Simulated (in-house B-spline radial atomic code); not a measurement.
**Mo: a fraction of an electron removed from 5s**

The exact energy is linear between whole electron numbers. How far does OLYP stray from that for Mo, with charge removed from 5s step by step?

The numbers are computed with in-house B-spline radial atomic code version 1 (scalar-relativistic (spin-free one-electron X2C) OLYP, spin-polarised, spherical fractional occupations, Fermi nucleus, basis-set limit), except any that are marked as measured or tabulated.

**The experiment to reproduce.**

NIST Atomic Spectra Database reports: ionisation energy of Mo 7.09243 eV.

The results are compared with them further down.

## 1. The atom as given

```
element       : molybdenum (Z = 42)
charge        : 0
electrons     : 42
configuration : [Kr] 4d5 5s1
Hamiltonian   : scalar-relativistic (X2C)
nucleus       : Fermi, rms radius 4.409 fm
```

The outer shells:

[Kr] 4d5 5s1
```
[Kr] core
4d [↑ ][↑ ][↑ ][↑ ][↑ ]
5s [↑ ]
```

Where spins are not typed, each open shell is filled with up spins first.

## 2. The start, at fraction 0

Input settings:

```ini
Z = 42
electrons = 42.0
configuration = [Kr] 4d5 5s1
hamiltonian = x2c
method = optx,lyp
spin_polarised = True
nucleus = fermi
rms_radius = 4.4091
mass_number = 98
atomic_mass = 97.905403609
speed_of_light = 137.035999084
```

Main fields of the result record, rounded:

```text
{
  "status": "converged",
  "scf [iteration, energy, orbital gradient]": [
    [1, -4043.96167556, 0.424],
    [2, -4046.0952237, 0.259],
    [3, -4049.46697762, 0.0579],
    [4, -4049.6133573, 0.0201],
    [5, -4049.62625634, 0.00817],
    [6, -4049.62906693, 0.00287],
    [7, -4049.62910565, 0.00221],
    [8, -4049.62943215, 0.00011],
    [9, -4049.62943253, 1.31e-05],
    [10, -4049.62943253, 1.46e-06],
    [11, -4049.62943253, 1.37e-07]
  ],
  "energy [hartree]": {"total": -4049.62943253, "kinetic": 4199.08312291, "nuclear": -9786.41568231, "coulomb": 1663.88268227, "xc": -126.179555403},
  "orbitals [hartree, bohr; first row names the columns]": [
    ["name", "occ", "eps", "<r>", "<r^2>", "<1/r>", "r_max"],
    ["1s up", 1.0, -727.24579, 0.034677, 0.0016336, 44.972, 0.022291],
    ["1s down", 1.0, -727.24547, 0.034677, 0.0016336, 44.972, 0.022291],
    ["2s up", 1.0, -102.80874, 0.15332, 0.027773, 10.065, 0.12955],
    ["2s down", 1.0, -102.78959, 0.15331, 0.027769, 10.066, 0.12954],
    ["2p up", 3.0, -91.946641, 0.13375, 0.021873, 9.5606, 0.10336],
    ["2p down", 3.0, -91.932427, 0.13373, 0.021869, 9.5615, 0.10335],
    ["3s up", 1.0, -17.494076, 0.42848, 0.21048, 3.4204, 0.38379],
    ["3s down", 1.0, -17.484337, 0.42843, 0.21037, 3.4198, 0.38387],
    ["3p up", 3.0, -13.930349, 0.4301, 0.21541, 3.2141, 0.37718],
    ["3p down", 3.0, -13.918943, 0.42998, 0.21522, 3.2139, 0.37728],
    ["3d up", 5.0, -8.1293325, 0.41458, 0.20677, 2.9735, 0.322],
    ["3d down", 5.0, -8.1109432, 0.41434, 0.20639, 2.9738, 0.32221],
    ["4s up", 1.0, -2.3765852, 1.111, 1.4001, 1.2338, 0.99104],
    ["4s down", 1.0, -2.277287, 1.1034, 1.3808, 1.2441, 0.98782],
    ["4p up", 3.0, -1.4327233, 1.2419, 1.7709, 1.0829, 1.0741],
    ["4p down", 3.0, -1.3234838, 1.2323, 1.7465, 1.0938, 1.0686],
    ["4d up", 5.0, -0.1607314, 1.9453, 4.7237, 0.70232, 1.3883],
    ["5s up", 1.0, -0.1558565, 3.4744, 13.973, 0.3717, 2.8677]
  ],
  "sum_r [bohr^k]": {"-1": 236.1939, "1": 31.59834, "2": 54.89386}
}
```

It took 0.39 s on 1 thread, shared host.

## 3. 0.03 electron removed from 5s

The settings differ from step 2 so:

```diff
@@ -1,4 +1,4 @@
 Z = 42
-electrons = 42.0
-configuration = [Kr] 4d5 5s1
+electrons = 41.97
+configuration = [Kr] 4d5 5s0.97
 hamiltonian = x2c
```

Result record:

```text
{
  "status": "converged",
  "scf [iteration, energy, orbital gradient]": [
    [1, -4044.02034235, 0.424],
    [2, -4046.11754144, 0.285],
    [3, -4049.46514928, 0.0578],
    [4, -4049.609041, 0.0199],
    [5, -4049.62166154, 0.0081],
    [6, -4049.62433799, 0.0028],
    [7, -4049.6243756, 0.00209],
    [8, -4049.62466768, 0.000109],
    [9, -4049.62466806, 1.2e-05],
    [10, -4049.62466806, 1.37e-06],
    [11, -4049.62466806, 1.39e-07]
  ],
  "energy [hartree]": {"total": -4049.62466806, "kinetic": 4199.07749733, "nuclear": -9786.11700212, "coulomb": 1663.59035049, "xc": -126.175513768},
  "orbitals [hartree, bohr; first row names the columns]": [
    ["name", "occ", "eps", "<r>"],
    ["1s up", 1.0, -727.25278, 0.034677],
    ["1s down", 1.0, -727.25248, 0.034677],
    ["2s up", 1.0, -102.81563, 0.15332],
    ["2s down", 1.0, -102.79647, 0.15331],
    ["2p up", 3.0, -91.953533, 0.13375],
    ["2p down", 3.0, -91.93931, 0.13373],
    ["3s up", 1.0, -17.500991, 0.42848],
    ["3s down", 1.0, -17.491254, 0.42843],
    ["3p up", 3.0, -13.937265, 0.4301],
    ["3p down", 3.0, -13.92586, 0.42998],
    ["3d up", 5.0, -8.1362429, 0.41458],
    ["3d down", 5.0, -8.1178452, 0.41435],
    ["4s up", 1.0, -2.383656, 1.1111],
    ["4s down", 1.0, -2.284249, 1.1034],
    ["4p up", 3.0, -1.439856, 1.2419],
    ["4p down", 3.0, -1.330489, 1.2324],
    ["4d up", 5.0, -0.16773074, 1.942],
    ["5s up", 0.97, -0.1617783, 3.4645]
  ],
  "sum_r [bohr^k]": {"-1": 236.1868, "1": 31.4683, "2": 54.28477},
  "energy_minus_base [hartree]": 0.00476446716
}
```

Run time: 0.26 s. Hardware: 1 thread, shared host.

energy_minus_base is the energy less that of the reference run.

## 4. 0.13 electron removed from 5s

The settings differ from step 3 so:

```diff
@@ -1,4 +1,4 @@
 Z = 42
-electrons = 41.97
-configuration = [Kr] 4d5 5s0.97
+electrons = 41.87
+configuration = [Kr] 4d5 5s0.87
 hamiltonian = x2c
```

Result record:

```text
{
  "status": "converged",
  "scf [iteration, energy, orbital gradient]": [
    [1, -4044.20682935, 0.424],
    [2, -4046.18863652, 0.267],
    [3, -4049.45775094, 0.0574],
    [4, -4049.5933106, 0.0192],
    [5, -4049.60498859, 0.00786],
    [6, -4049.60726768, 0.00244],
    [7, -4049.60729059, 0.00183],
    [8, -4049.60749714, 9.09e-05],
    [9, -4049.60749753, 1.05e-05],
    [10, -4049.60749753, 1.09e-06],
    [11, -4049.60749753, 1.14e-07]
  ],
  "energy [hartree]": {"total": -4049.60749753, "kinetic": 4199.05737037, "nuclear": -9785.10730292, "coulomb": 1662.60436817, "xc": -126.161933154},
  "orbitals [hartree, bohr; first row names the columns]": [
    ["name", "occ", "eps", "<r>"],
    ["1s up", 1.0, -727.2764, 0.034677],
    ["1s down", 1.0, -727.27616, 0.034677],
    ["2s up", 1.0, -102.8389, 0.15332],
    ["2s down", 1.0, -102.81968, 0.15331],
    ["2p up", 3.0, -91.97682, 0.13375],
    ["2p down", 3.0, -91.962566, 0.13373],
    ["3s up", 1.0, -17.524355, 0.42848],
    ["3s down", 1.0, -17.514625, 0.42843],
    ["3p up", 3.0, -13.960628, 0.4301],
    ["3p down", 3.0, -13.949227, 0.42998],
    ["3d up", 5.0, -8.1595895, 0.41459],
    ["3d down", 5.0, -8.1411638, 0.41435],
    ["4s up", 1.0, -2.4075426, 1.1112],
    ["4s down", 1.0, -2.3077666, 1.1035],
    ["4p up", 3.0, -1.4639488, 1.2421],
    ["4p down", 3.0, -1.3541501, 1.2326],
    ["4d up", 5.0, -0.19133258, 1.9311],
    ["5s up", 0.87, -0.18167088, 3.4328]
  ],
  "sum_r [bohr^k]": {"-1": 236.1628, "1": 31.04088, "2": 52.31489},
  "energy_minus_base [hartree]": 0.0219349959
}
```

Wall time 0.25 s (1 thread, shared host).

## 5. 0.29 electron removed from 5s

The settings differ from step 4 so:

```diff
@@ -1,4 +1,4 @@
 Z = 42
-electrons = 41.87
-configuration = [Kr] 4d5 5s0.87
+electrons = 41.71
+configuration = [Kr] 4d5 5s0.71
 hamiltonian = x2c
```

Result record:

```text
{
  "status": "converged",
  "scf [iteration, energy, orbital gradient]": [
    [1, -4044.46236724, 0.424],
    [2, -4046.28677719, 0.257],
    [3, -4049.4409396, 0.0563],
    [4, -4049.56373409, 0.0182],
    [5, -4049.57394703, 0.00747],
    [6, -4049.57572355, 0.00196],
    [7, -4049.57573921, 0.00145],
    [8, -4049.57585392, 0.000103],
    [9, -4049.57585446, 6.1e-06],
    [10, -4049.57585446, 6.3e-07],
    [11, -4049.57585446, 1.1e-07]
  ],
  "energy [hartree]": {"total": -4049.57585446, "kinetic": 4199.02071066, "nuclear": -9783.44806601, "coulomb": 1660.99143114, "xc": -126.139930256},
  "orbitals [hartree, bohr; first row names the columns]": [
    ["name", "occ", "eps", "<r>"],
    ["1s up", 1.0, -727.31519, 0.034677],
    ["1s down", 1.0, -727.31506, 0.034677],
    ["2s up", 1.0, -102.87711, 0.15332],
    ["2s down", 1.0, -102.85779, 0.15331],
    ["2p up", 3.0, -92.015045, 0.13375],
    ["2p down", 3.0, -92.000739, 0.13373],
    ["3s up", 1.0, -17.562704, 0.42848],
    ["3s down", 1.0, -17.552988, 0.42843],
    ["3p up", 3.0, -13.998976, 0.4301],
    ["3p down", 3.0, -13.987584, 0.42998],
    ["3d up", 5.0, -8.1979091, 0.41459],
    ["3d down", 5.0, -8.1794402, 0.41435],
    ["4s up", 1.0, -2.4467412, 1.1115],
    ["4s down", 1.0, -2.3463547, 1.1037],
    ["4p up", 3.0, -1.5034746, 1.2424],
    ["4p down", 3.0, -1.392965, 1.2329],
    ["4d up", 5.0, -0.22992085, 1.9139],
    ["5s up", 0.71, -0.21395908, 3.3862]
  ],
  "sum_r [bohr^k]": {"-1": 236.1232, "1": 30.37468, "2": 49.33632},
  "energy_minus_base [hartree]": 0.0535780698
}
```

Wall time 0.26 s (1 thread, shared host).

## 6. 0.5 electron removed from 5s

The settings differ from step 5 so:

```diff
@@ -1,4 +1,4 @@
 Z = 42
-electrons = 41.71
-configuration = [Kr] 4d5 5s0.71
+electrons = 41.5
+configuration = [Kr] 4d5 5s0.5
 hamiltonian = x2c
```

Result record:

```text
{
  "status": "converged",
  "scf [iteration, energy, orbital gradient]": [
    [1, -4044.69986067, 0.424],
    [2, -4046.37594395, 0.253],
    [3, -4049.40836506, 0.0539],
    [4, -4049.5165226, 0.0168],
    [5, -4049.5250171, 0.00699],
    [6, -4049.52633579, 0.0015],
    [7, -4049.52634914, 0.00108],
    [8, -4049.52640294, 0.000137],
    [9, -4049.52640378, 4.27e-06],
    [10, -4049.52640378, 4.77e-07],
    [11, -4049.52640378, 4.39e-08]
  ],
  "energy [hartree]": {"total": -4049.52640378, "kinetic": 4198.96415337, "nuclear": -9781.19182518, "coulomb": 1658.81198671, "xc": -126.110718682},
  "orbitals [hartree, bohr; first row names the columns]": [
    ["name", "occ", "eps", "<r>"],
    ["1s up", 1.0, -727.36787, 0.034677],
    ["1s down", 1.0, -727.36792, 0.034677],
    ["2s up", 1.0, -102.92899, 0.15332],
    ["2s down", 1.0, -102.90954, 0.15331],
    ["2p up", 3.0, -92.066946, 0.13375],
    ["2p down", 3.0, -92.052574, 0.13373],
    ["3s up", 1.0, -17.614769, 0.42848],
    ["3s down", 1.0, -17.605079, 0.42843],
    ["3p up", 3.0, -14.051039, 0.43009],
    ["3p down", 3.0, -14.039667, 0.42998],
    ["3d up", 5.0, -8.2499339, 0.41459],
    ["3d down", 5.0, -8.2314112, 0.41435],
    ["4s up", 1.0, -2.4999401, 1.1118],
    ["4s down", 1.0, -2.3987194, 1.1039],
    ["4p up", 3.0, -1.55709, 1.2426],
    ["4p down", 3.0, -1.4456183, 1.2333],
    ["4d up", 5.0, -0.28201079, 1.892],
    ["5s up", 0.5, -0.2571551, 3.3322]
  ],
  "sum_r [bohr^k]": {"-1": 236.0694, "1": 29.52955, "2": 45.70152},
  "energy_minus_base [hartree]": 0.103028752
}
```

It took 0.27 s on 1 thread, shared host.

(Part 1 of 2 ends here.)
